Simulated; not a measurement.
**TiAl3: a two-dimensional strain map**

The task, for TiAl3: map the energy over biaxial and axial strain.

Program: an electronic-structure code. Level of theory: DFT PBE, scalar-relativistic, plane waves, PAW. These are calculated values, not measurements.

1 further run of the same task is left out (set aside as unsound or not needed). Runs told in other sessions of the task aren't counted.

## (1) The structure to begin with

Symmetry: I4/mmm, No. 139, tetragonal system. The conventional cell has a = 3.845 Å, b = 3.845 Å, c = 8.623 Å, α = 90.00°, β = 90.00°, γ = 90.00°. Around Ti (site symmetry 4/mmm) lie 12 Al at 2.72 to 2.89 Å. Al (site symmetry 4/mmm) is surrounded by 4 Ti at 2.72 Å and 8 Al at 2.89 Å. Around Al (site symmetry -4m2) lie 8 Al at 2.72 to 2.89 Å and 4 Ti at 2.89 Å.

Structure file:

```cif
data_structure
_symmetry_space_group_name_H-M 'I4/mmm'
_symmetry_Int_Tables_number 139
_cell_length_a 3.8453
_cell_length_b 3.8453
_cell_length_c 8.6228
_cell_angle_alpha 90.000
_cell_angle_beta 90.000
_cell_angle_gamma 90.000
_cell_volume 127.50
loop_
_atom_site_label
_atom_site_type_symbol
_atom_site_symmetry_multiplicity
_atom_site_Wyckoff_symbol
_atom_site_fract_x
_atom_site_fract_y
_atom_site_fract_z
_atom_site_occupancy
Ti1 Ti 2 a 0.00000 0.00000 0.00000 1
Al1 Al 2 b 0.50000 0.50000 0.00000 1
Al2 Al 4 d 0.00000 0.50000 0.25000 1
```

It goes back to an entry of the Materials Project, which need not be the stable form.

This cell was relaxed beforehand with the same method: volume 15.94 Å³/atom, gap on the mesh none (metal).

## (2) The reference cell

The reference gives a free energy of -4113.7713 eV, pressure 0.00 GPa, largest force 0.000 eV/Å and gap on the mesh none (metal). It was computed beforehand with the settings of the runs below.

## (3) The scan: a two-dimensional strain map

The cell is strained by p along both x and y and by q along z, with fractional coordinates fixed.

## (4) p = -0.080, q = -0.080

input.yaml reads:

```yaml
crystal:
  lattice:
    - [-1.768859555, 1.768859555, 3.9664924124]
    - [1.768859555, -1.768859555, 3.9664924124]
    - [1.768859555, 1.768859555, -3.9664924124]
  atoms:
    - { symbol: Ti, position: [0.0, 0.0, 0.0] }
    - { symbol: Al, position: [0.5, 0.5, 0.0] }
    - { symbol: Al, position: [0.75, 0.25, 0.5] }
    - { symbol: Al, position: [0.25, 0.75, 0.5] }
basis:
  ecutwfc: 420
kpoints:
  mp_grid: { grid: [18, 18, 18] }
hamiltonian:
  xc: pbe
scf:
  occupations: { method: gaussian, width: 0.15 }
output:
  forces: true
  stress: true
  eigenvalues: true
```

Run with:

```
$ dft run input.yaml --threads 2 --pin off --max-ram 5120MiB --backend cpu --events-out ev --progress --plain --runs-dir out
```

The program printed, shortened:

```text
Warning: RAYON_NUM_THREADS=2 ignored (pool sized by the plan → 2); use --threads N
[...]
Pseudopotentials: kind: paw
Pseudopotential: Ti, paw, valence charge 12, recommended cutoff 420 eV (normal), Ti.paw
Pseudopotential: Al, paw, valence charge 3, recommended cutoff 420 eV (normal), Al.paw
Functional definition: PBE
[...]
Crystal: 4 atoms, lattice volume = 49.642 Å³
Basis set: ecut = 420 eV, 989 PW (Γ), exchange–correlation on 64×64×64 points (8 copies of the dense FFT grid, shifted against one another)
Bands: 15, of which v1, the nominal top of the filled ones, is band 11 counted from 1 (10 counted from 0)
Symmetry: 16 space group operations
Space group: I4/mmm (ITA 139), of the structure as read, at distance tolerance 3.7e-5 Å
k-points: 480 of 5832
[...]
SCF iter   1: F=—  HF=-4112.213089 eV  |F-HF|=—  |Δ(HF+E_count)|=         —  Δρ=4.51e-3  dr2=5.39e-3  ethr=1.77e-3  ⟨swp⟩=5.4  Hψ=42069  notcnv=0
[...]
SCF iter   6: F=-4112.212300 eV  HF=-4112.212300 eV  |F-HF|=2.98e-9  |Δ(HF+E_count)|=   4.56e-9  Δρ=2.95e-6  dr2=3.96e-9  ethr=4.76e-10  ⟨swp⟩=4.3  Hψ=24641  notcnv=0
[...]
SCF converged after 6 iterations
Free energy (F): -4112.212300 eV
[...]
E sigma→0 (E₀):  -4112.204220 eV
Entropy (-TS):   -0.016161 eV (-4.040 meV/atom)
Fermi energy:    12.619326 eV
[...]
--- Forces (eV/Å), atoms counted from 1 ---
  atom   1  Ti     0.00000000     0.00000000     0.00000000
  atom   2  Al     0.00000000     0.00000000    -0.00000000
  atom   3  Al     0.00000000    -0.00000000     0.00000000
  atom   4  Al     0.00000000    -0.00000000     0.00000000
[...]
--- Stress (GPa, compression-positive) ---
       44.051930       0.000000       0.000000
        0.000000      44.051930       0.000000
        0.000000      -0.000000      42.552297
  P = ⅓ Tr σ = 43.5521 GPa (435.521 kbar)
--- Band table (eV; the first three rows and the last of 480) ---
  k-point 0: bands = ["-43.0769", "-19.4816", "-19.4816", "-19.4112", "1.2655", "9.4980", "9.6987", "10.6839", "11.1563", "11.1563", "13.6548", "14.9187", "14.9654", "14.9654", "16.7093"]
[...]
```

Wall time 11 s (2 threads of Arm Neoverse V1, shared host); peak memory 0.56 GiB.

## (5) p = -0.080, q = 0.000

Edit input.yaml of step 4 so:

```diff
@@ -2,5 +2,5 @@
   lattice:
-    - [-1.768859555, 1.768859555, 3.9664924124]
-    - [1.768859555, -1.768859555, 3.9664924124]
-    - [1.768859555, 1.768859555, -3.9664924124]
+    - [-1.768859555, 1.768859555, 4.3114047961]
+    - [1.768859555, -1.768859555, 4.3114047961]
+    - [1.768859555, 1.768859555, -4.3114047961]
   atoms:
```

Run with:

```
$ dft run input.yaml --threads 2 --pin off --max-ram 5120MiB --backend cpu --events-out ev --progress --plain --runs-dir out
```

The program printed, shortened:

```text
[...]
SCF converged after 6 iterations
Free energy (F): -4112.878157 eV
[...]
E sigma→0 (E₀):  -4112.871534 eV
Entropy (-TS):   -0.013245 eV (-3.311 meV/atom)
Fermi energy:    11.531808 eV
[...]
--- Forces (eV/Å), atoms counted from 1 ---
  atom   1  Ti    -0.00000000     0.00000000     0.00000000
  atom   2  Al     0.00000000    -0.00000000     0.00000000
  atom   3  Al     0.00000000     0.00000000     0.00000000
  atom   4  Al    -0.00000000     0.00000000    -0.00000000
[...]
--- Stress (GPa, compression-positive) ---
       34.050347       0.000000       0.000000
        0.000000      34.050347      -0.000000
        0.000000      -0.000000       9.117534
  P = ⅓ Tr σ = 25.7394 GPa (257.394 kbar)
--- Band table (eV; the first three rows and the last of 480) ---
  k-point 0: bands = ["-44.4338", "-20.7871", "-20.7871", "-20.7609", "0.5784", "7.8351", "8.0419", "9.8972", "10.4796", "10.4796", "12.6163", "13.7610", "14.1281", "14.1281", "15.4508"]
[...]
```

Run time: 12 s. Hardware: 2 threads of Arm Neoverse V1, shared host; peak memory 0.6 GiB.

## (6) Point p = -0.080, q = 0.080

Edit input.yaml of step 5 so:

```diff
@@ -2,5 +2,5 @@
   lattice:
-    - [-1.768859555, 1.768859555, 4.3114047961]
-    - [1.768859555, -1.768859555, 4.3114047961]
-    - [1.768859555, 1.768859555, -4.3114047961]
+    - [-1.768859555, 1.768859555, 4.6563171798]
+    - [1.768859555, -1.768859555, 4.6563171798]
+    - [1.768859555, 1.768859555, -4.6563171798]
   atoms:
```

Run with:

```
$ dft run input.yaml --threads 2 --pin off --max-ram 5120MiB --backend cpu --events-out ev --progress --plain --runs-dir out
```

The program printed, shortened:

```text
[...]
SCF converged after 6 iterations
Free energy (F): -4112.818683 eV
[...]
E sigma→0 (E₀):  -4112.812444 eV
Entropy (-TS):   -0.012478 eV (-3.119 meV/atom)
Fermi energy:    10.617101 eV
[...]
--- Forces (eV/Å), atoms counted from 1 ---
  atom   1  Ti    -0.00000000     0.00000000     0.00000000
  atom   2  Al     0.00000000    -0.00000000     0.00000000
  atom   3  Al     0.00000000     0.00000000     0.00000000
  atom   4  Al    -0.00000000     0.00000000    -0.00000000
[...]
--- Stress (GPa, compression-positive) ---
       28.407433       0.000000       0.000000
        0.000000      28.407433      -0.000000
        0.000000       0.000000     -11.615501
  P = ⅓ Tr σ = 15.0665 GPa (150.665 kbar)
--- Band table (eV; the first three rows and the last of 480) ---
  k-point 0: bands = ["-45.6081", "-21.9671", "-21.9088", "-21.9088", "-0.0069", "6.3326", "6.7373", "9.1960", "9.8939", "9.8939", "11.6703", "12.8493", "13.4422", "13.4422", "13.6839"]
[...]
```

Wall time 14 s (2 threads of Arm Neoverse V1, shared host); peak memory 0.6 GiB.

## (7) Point p = 0.000, q = -0.080

Edit input.yaml of step 6 so:

```diff
@@ -2,5 +2,5 @@
   lattice:
-    - [-1.768859555, 1.768859555, 4.6563171798]
-    - [1.768859555, -1.768859555, 4.6563171798]
-    - [1.768859555, 1.768859555, -4.6563171798]
+    - [-1.9226734293, 1.9226734293, 3.9664924124]
+    - [1.9226734293, -1.9226734293, 3.9664924124]
+    - [1.9226734293, 1.9226734293, -3.9664924124]
   atoms:
```

Run with:

```
$ dft run input.yaml --threads 2 --pin off --max-ram 5120MiB --backend cpu --events-out ev --progress --plain --runs-dir out
```

The program printed, shortened:

```text
[...]
SCF converged after 6 iterations
Free energy (F): -4113.458360 eV
[...]
E sigma→0 (E₀):  -4113.445842 eV
Entropy (-TS):   -0.025036 eV (-6.259 meV/atom)
Fermi energy:    10.525901 eV
[...]
--- Forces (eV/Å), atoms counted from 1 ---
  atom   1  Ti     0.00000000     0.00000000     0.00000000
  atom   2  Al     0.00000000     0.00000000    -0.00000000
  atom   3  Al     0.00000000     0.00000000     0.00000000
  atom   4  Al    -0.00000000     0.00000000    -0.00000000
[...]
--- Stress (GPa, compression-positive) ---
        5.584970       0.000000       0.000000
        0.000000       5.584970       0.000000
        0.000000      -0.000000      20.906863
  P = ⅓ Tr σ = 10.6923 GPa (106.923 kbar)
--- Band table (eV; the first three rows and the last of 480) ---
  k-point 0: bands = ["-45.7615", "-22.1128", "-22.1128", "-22.0168", "0.0129", "8.1946", "8.4194", "8.7994", "8.8978", "8.8978", "11.2398", "11.9586", "11.9586", "12.7080", "12.9805"]
[...]
```

It took 12 s on 2 threads of Arm Neoverse V1, shared host; peak memory 0.62 GiB.

## (8) At p = 0.000, q = 0.080

Edit input.yaml of step 7 so:

```diff
@@ -2,5 +2,5 @@
   lattice:
-    - [-1.9226734293, 1.9226734293, 3.9664924124]
-    - [1.9226734293, -1.9226734293, 3.9664924124]
-    - [1.9226734293, 1.9226734293, -3.9664924124]
+    - [-1.9226734293, 1.9226734293, 4.6563171798]
+    - [1.9226734293, -1.9226734293, 4.6563171798]
+    - [1.9226734293, 1.9226734293, -4.6563171798]
   atoms:
```

Run with:

```
$ dft run input.yaml --threads 2 --pin off --max-ram 5120MiB --backend cpu --events-out ev --progress --plain --runs-dir out
```

The program printed, shortened:

```text
Warning: RAYON_NUM_THREADS=2 ignored (pool sized by the plan → 2); use --threads N
[...]
[... 4 set-up lines as earlier in the session ...]
[...]
Crystal: 4 atoms, lattice volume = 68.852 Å³
Basis set: ecut = 420 eV, 1347 PW (Γ), exchange–correlation on 80×80×80 points (8 copies of the dense FFT grid, shifted against one another)
Bands: 15, of which v1, the nominal top of the filled ones, is band 11 counted from 1 (10 counted from 0)
[... 1 set-up line as earlier in the session ...]
Space group: I4/mmm (ITA 139), of the structure as read, at distance tolerance 4.1e-5 Å
k-points: 480 of 5832
[...]
SCF iter   1: F=—  HF=-4113.536286 eV  |F-HF|=—  |Δ(HF+E_count)|=         —  Δρ=4.59e-3  dr2=2.79e-2  ethr=1.77e-3  ⟨swp⟩=5.3  Hψ=40633  notcnv=0
[...]
SCF converged after 6 iterations
Free energy (F): -4113.532804 eV
[...]
E sigma→0 (E₀):  -4113.524382 eV
Entropy (-TS):   -0.016843 eV (-4.211 meV/atom)
Fermi energy:    8.640633 eV
[...]
--- Forces (eV/Å), atoms counted from 1 ---
  atom   1  Ti     0.00000000     0.00000000    -0.00000000
  atom   2  Al     0.00000000     0.00000000     0.00000000
  atom   3  Al     0.00000000     0.00000000     0.00000000
  atom   4  Al     0.00000000     0.00000000     0.00000000
[...]
--- Stress (GPa, compression-positive) ---
       -2.334012       0.000000       0.000000
        0.000000      -2.334012      -0.000000
        0.000000       0.000000     -13.732372
  P = ⅓ Tr σ = -6.1335 GPa (-61.335 kbar)
--- Band table (eV; the first three rows and the last of 480) ---
  k-point 0: bands = ["-48.0421", "-24.3198", "-24.3198", "-24.3060", "-1.0022", "5.2145", "5.6617", "7.5176", "7.7521", "7.7521", "9.4670", "10.5781", "10.5781", "10.9258", "10.9454"]
[...]
```

Run time: 18 s. Hardware: 2 threads of Arm Neoverse V1, shared host; peak memory 0.69 GiB.

## (9) Point p = 0.080, q = -0.080

Edit input.yaml of step 8 so:

```diff
@@ -2,5 +2,5 @@
   lattice:
-    - [-1.9226734293, 1.9226734293, 4.6563171798]
-    - [1.9226734293, -1.9226734293, 4.6563171798]
-    - [1.9226734293, 1.9226734293, -4.6563171798]
+    - [-2.0764873036, 2.0764873036, 3.9664924124]
+    - [2.0764873036, -2.0764873036, 3.9664924124]
+    - [2.0764873036, 2.0764873036, -3.9664924124]
   atoms:
```

Run with:

```
$ dft run input.yaml --threads 2 --pin off --max-ram 5120MiB --backend cpu --events-out ev --progress --plain --runs-dir out
```

The program printed, shortened:

```text
Warning: RAYON_NUM_THREADS=2 ignored (pool sized by the plan → 2); use --threads N
[...]
[... 4 set-up lines as earlier in the session ...]
[...]
Crystal: 4 atoms, lattice volume = 68.411 Å³
Basis set: ecut = 420 eV, 1345 PW (Γ), exchange–correlation on 72×72×72 points (8 copies of the dense FFT grid, shifted against one another)
Bands: 15, of which v1, the nominal top of the filled ones, is band 11 counted from 1 (10 counted from 0)
[... 2 set-up lines as earlier in the session ...]
k-points: 480 of 5832
[...]
SCF iter   1: F=—  HF=-4113.191836 eV  |F-HF|=—  |Δ(HF+E_count)|=         —  Δρ=2.71e-3  dr2=3.88e-3  ethr=1.77e-3  ⟨swp⟩=5.3  Hψ=40541  notcnv=0
[...]
SCF iter   6: F=-4113.191244 eV  HF=-4113.191244 eV  |F-HF|=2.23e-9  |Δ(HF+E_count)|=   2.01e-9  Δρ=2.18e-6  dr2=3.54e-9  ethr=1.66e-10  ⟨swp⟩=1.1  Hψ=21704  notcnv=0
[...]
SCF converged after 6 iterations
Free energy (F): -4113.191244 eV
[...]
E sigma→0 (E₀):  -4113.171685 eV
Entropy (-TS):   -0.039117 eV (-9.779 meV/atom)
Fermi energy:    8.849210 eV
[...]
--- Forces (eV/Å), atoms counted from 1 ---
  atom   1  Ti     0.00000000     0.00000000     0.00000000
  atom   2  Al     0.00000000     0.00000000     0.00000000
  atom   3  Al     0.00000000     0.00000000     0.00000000
  atom   4  Al     0.00000000     0.00000000     0.00000000
[...]
--- Stress (GPa, compression-positive) ---
      -11.627808       0.000000       0.000000
        0.000000     -11.627808       0.000000
        0.000000      -0.000000       6.887865
  P = ⅓ Tr σ = -5.4559 GPa (-54.559 kbar)
--- Band table (eV; the first three rows and the last of 480) ---
  k-point 0: bands = ["-47.9385", "-24.2521", "-24.2521", "-24.1459", "-0.9403", "7.1624", "7.1624", "7.1708", "7.2403", "7.4351", "9.3060", "9.7027", "9.7027", "9.9337", "10.8440"]
[...]
```

Run time: 15 s. Hardware: 2 threads of Arm Neoverse V1, shared host; peak memory 0.67 GiB.

## (10) Point p = 0.080, q = 0.000

Edit input.yaml of step 9 so:

```diff
@@ -2,5 +2,5 @@
   lattice:
-    - [-2.0764873036, 2.0764873036, 3.9664924124]
-    - [2.0764873036, -2.0764873036, 3.9664924124]
-    - [2.0764873036, 2.0764873036, -3.9664924124]
+    - [-2.0764873036, 2.0764873036, 4.3114047961]
+    - [2.0764873036, -2.0764873036, 4.3114047961]
+    - [2.0764873036, 2.0764873036, -4.3114047961]
   atoms:
```

Run with:

```
$ dft run input.yaml --threads 2 --pin off --max-ram 5120MiB --backend cpu --events-out ev --progress --plain --runs-dir out
```

The program printed, shortened:

```text
Warning: RAYON_NUM_THREADS=2 ignored (pool sized by the plan → 2); use --threads N
[...]
[... 4 set-up lines as earlier in the session ...]
[...]
Crystal: 4 atoms, lattice volume = 74.360 Å³
Basis set: ecut = 420 eV, 1427 PW (Γ), exchange–correlation on 72×72×72 points (8 copies of the dense FFT grid, shifted against one another)
Bands: 15, of which v1, the nominal top of the filled ones, is band 11 counted from 1 (10 counted from 0)
[... 1 set-up line as earlier in the session ...]
Space group: I4/mmm (ITA 139), of the structure as read, at distance tolerance 4.2e-5 Å
k-points: 480 of 5832
[...]
SCF iter   1: F=—  HF=-4113.208075 eV  |F-HF|=—  |Δ(HF+E_count)|=         —  Δρ=4.07e-3  dr2=1.23e-2  ethr=1.77e-3  ⟨swp⟩=5.4  Hψ=40632  notcnv=0
[...]
SCF converged after 6 iterations
Free energy (F): -4113.206415 eV
[...]
E sigma→0 (E₀):  -4113.191521 eV
Entropy (-TS):   -0.029788 eV (-7.447 meV/atom)
Fermi energy:    7.872483 eV
[...]
--- Forces (eV/Å), atoms counted from 1 ---
  atom   1  Ti     0.00000000     0.00000000     0.00000000
  atom   2  Al     0.00000000     0.00000000     0.00000000
  atom   3  Al     0.00000000    -0.00000000     0.00000000
  atom   4  Al    -0.00000000     0.00000000    -0.00000000
[...]
--- Stress (GPa, compression-positive) ---
      -14.673214       0.000000       0.000000
        0.000000     -14.673214      -0.000000
        0.000000      -0.000000      -5.638336
  P = ⅓ Tr σ = -11.6616 GPa (-116.616 kbar)
--- Band table (eV; the first three rows and the last of 480) ---
  k-point 0: bands = ["-49.0601", "-25.3518", "-25.3518", "-25.2485", "-1.3913", "5.6896", "5.9893", "6.5848", "6.5848", "6.6314", "8.4536", "8.8971", "9.0024", "9.0024", "9.9627"]
[...]
```

It took 21 s on 2 threads of Arm Neoverse V1, shared host; peak memory 0.7 GiB.

## (11) At p = 0.080, q = 0.080

Edit input.yaml of step 10 so:

```diff
@@ -2,5 +2,5 @@
   lattice:
-    - [-2.0764873036, 2.0764873036, 4.3114047961]
-    - [2.0764873036, -2.0764873036, 4.3114047961]
-    - [2.0764873036, 2.0764873036, -4.3114047961]
+    - [-2.0764873036, 2.0764873036, 4.6563171798]
+    - [2.0764873036, -2.0764873036, 4.6563171798]
+    - [2.0764873036, 2.0764873036, -4.6563171798]
   atoms:
@@ -22 +22,5 @@
   eigenvalues: true
+  write_density: true
+  write_potential: true
+  elf: true
+  volumetric_format: npy
```

Run with:

```
$ dft run input.yaml --threads 2 --pin off --max-ram 5120MiB --backend cpu --events-out ev --progress --plain --runs-dir out
```

The program printed, shortened:

```text
[...]
SCF converged after 6 iterations
Free energy (F): -4112.821356 eV
[...]
E sigma→0 (E₀):  -4112.808876 eV
Entropy (-TS):   -0.024962 eV (-6.240 meV/atom)
Fermi energy:    7.080607 eV
[...]
--- Forces (eV/Å), atoms counted from 1 ---
  atom   1  Ti    -0.00000000     0.00000000    -0.00000000
  atom   2  Al    -0.00000000    -0.00000000     0.00000000
  atom   3  Al    -0.00000000     0.00000000     0.00000000
  atom   4  Al     0.00000000     0.00000000     0.00000000
[...]
--- Stress (GPa, compression-positive) ---
      -15.337530       0.000000       0.000000
        0.000000     -15.337530       0.000000
       -0.000000      -0.000000     -14.381065
  P = ⅓ Tr σ = -15.0187 GPa (-150.187 kbar)
--- Band table (eV; the first three rows and the last of 480) ---
  k-point 0: bands = ["-50.0012", "-26.2692", "-26.2692", "-26.1999", "-1.7726", "4.3547", "4.8409", "6.1037", "6.1037", "6.1066", "7.6936", "8.0583", "8.4285", "8.4285", "9.3040"]
[...]
```

It took 23 s on 2 threads of Arm Neoverse V1, shared host; peak memory 0.73 GiB.

The maps below are laid out on this run's own conventional cell (a, b, c = 4.153, 4.153, 9.313 Å).

Density in a lattice plane of the grid's cell (edges 4.15 and 9.31 Å, at 0.000 of the third edge), which holds Ti and Al.

Ten even steps from '0' (0.06 e/Å³) to '9' (10.19 e/Å³):
```
5300000003
0000000000
0000000000
0000000000
0000000000
0000000000
0000000000
0000000000
0000000000
0000000000
0000000000
0000000000
0000000000
0000000000
0000000000
0000000000
0000000000
0000000000
5300000003
9600000006
```
Columns run along the first of these edges and rows up along the second, over one cell in 10 and 20 even steps from the bottom left corner. Atoms in the plane (fractional): Ti at (0.00, 0.00), Al at (0.00, 0.50), Al at (0.50, 0.75), Al at (0.50, 0.25).

ELF in the same plane.

Ten even steps from ' ' (0.00) to '@' (0.67):
```
##%%::..==**==..::%%
--::::++%%%%%%++::::
::==**@@@@@@@@@@**==
++**%%@@--  --@@%%**
--==##**  ==  **##==
::--**##::  ::##**--
--==**%%@@@@@@%%**==
==**%%%%%%%%%%%%%%**
  --@@@@##**##@@@@--
++..%%@@**++**@@%%..
  --@@@@##**##@@@@--
==**%%%%%%%%%%%%%%**
--==**%%@@@@@@%%**==
::--**##::  ::##**--
--==##**  ==  **##==
++**%%@@--  --@@%%**
::==**@@@@@@@@@@**==
--::::++%%%%%%++::::
##%%::..==**==..::%%
  ##++..--++--..++##
```
Columns run along the first of these edges and rows up along the second, over one cell in 10 and 20 even steps from the bottom left corner. Atoms in the plane (fractional): Ti at (0.00, 0.00), Al at (0.00, 0.50), Al at (0.50, 0.75), Al at (0.50, 0.25).

Both are smooth fields of the valence electrons: close to the nuclei they are not physical.

The highest ELF values outside the cores: 0.72 on the Al–Al line, 1.0 Å from Al; 0.71 on the Al–Ti line, 1.1 Å from Al.

## (12) Point p = -0.080, q = -0.040

input.yaml reads:

```yaml
crystal:
  lattice:
    - [-1.768859555, 1.768859555, 4.1389486043]
    - [1.768859555, -1.768859555, 4.1389486043]
    - [1.768859555, 1.768859555, -4.1389486043]
  atoms:
    - { symbol: Ti, position: [0.0, 0.0, 0.0] }
    - { symbol: Al, position: [0.5, 0.5, 0.0] }
    - { symbol: Al, position: [0.75, 0.25, 0.5] }
    - { symbol: Al, position: [0.25, 0.75, 0.5] }
basis:
  ecutwfc: 420
kpoints:
  mp_grid: { grid: [18, 18, 18] }
hamiltonian:
  xc: pbe
scf:
  occupations: { method: gaussian, width: 0.15 }
output:
  forces: true
  stress: true
  eigenvalues: true
```

Run with:

```
$ dft run input.yaml --threads 2 --pin off --max-ram 5120MiB --backend cpu --events-out ev --progress --plain --runs-dir out
```

The program printed, shortened:

```text
Warning: RAYON_NUM_THREADS=2 ignored (pool sized by the plan → 2); use --threads N
[...]
[... 4 set-up lines as earlier in the session ...]
[...]
Crystal: 4 atoms, lattice volume = 51.801 Å³
Basis set: ecut = 420 eV, 1013 PW (Γ), exchange–correlation on 72×72×72 points (8 copies of the dense FFT grid, shifted against one another)
Bands: 15, of which v1, the nominal top of the filled ones, is band 11 counted from 1 (10 counted from 0)
[... 2 set-up lines as earlier in the session ...]
k-points: 480 of 5832
[...]
SCF iter   1: F=—  HF=-4112.658377 eV  |F-HF|=—  |Δ(HF+E_count)|=         —  Δρ=4.35e-3  dr2=5.28e-3  ethr=1.77e-3  ⟨swp⟩=5.4  Hψ=41886  notcnv=0
[...]
SCF iter   6: F=-4112.657823 eV  HF=-4112.657823 eV  |F-HF|=4.13e-9  |Δ(HF+E_count)|=  9.93e-10  Δρ=2.76e-6  dr2=4.88e-9  ethr=1.87e-10  ⟨swp⟩=1.7  Hψ=23238  notcnv=0
[...]
SCF converged after 6 iterations
Free energy (F): -4112.657823 eV
[...]
E sigma→0 (E₀):  -4112.650698 eV
Entropy (-TS):   -0.014249 eV (-3.562 meV/atom)
Fermi energy:    12.050174 eV
[...]
--- Forces (eV/Å), atoms counted from 1 ---
  atom   1  Ti     0.00000000     0.00000000    -0.00000000
  atom   2  Al     0.00000000     0.00000000    -0.00000000
  atom   3  Al     0.00000000     0.00000000     0.00000000
  atom   4  Al     0.00000000    -0.00000000     0.00000000
[...]
--- Stress (GPa, compression-positive) ---
       38.291487       0.000000      -0.000000
        0.000000      38.291487       0.000000
       -0.000000      -0.000000      24.150240
  P = ⅓ Tr σ = 33.5777 GPa (335.777 kbar)
--- Band table (eV; the first three rows and the last of 480) ---
  k-point 0: bands = ["-43.7803", "-20.1596", "-20.1596", "-20.1053", "0.9069", "8.6464", "8.8212", "10.2773", "10.8042", "10.8042", "13.1241", "14.3012", "14.5245", "14.5245", "16.0411"]
[...]
```

Run time: 12 s. Hardware: 2 threads of Arm Neoverse V1, shared host; peak memory 0.58 GiB.

[end of part 1 of 2]
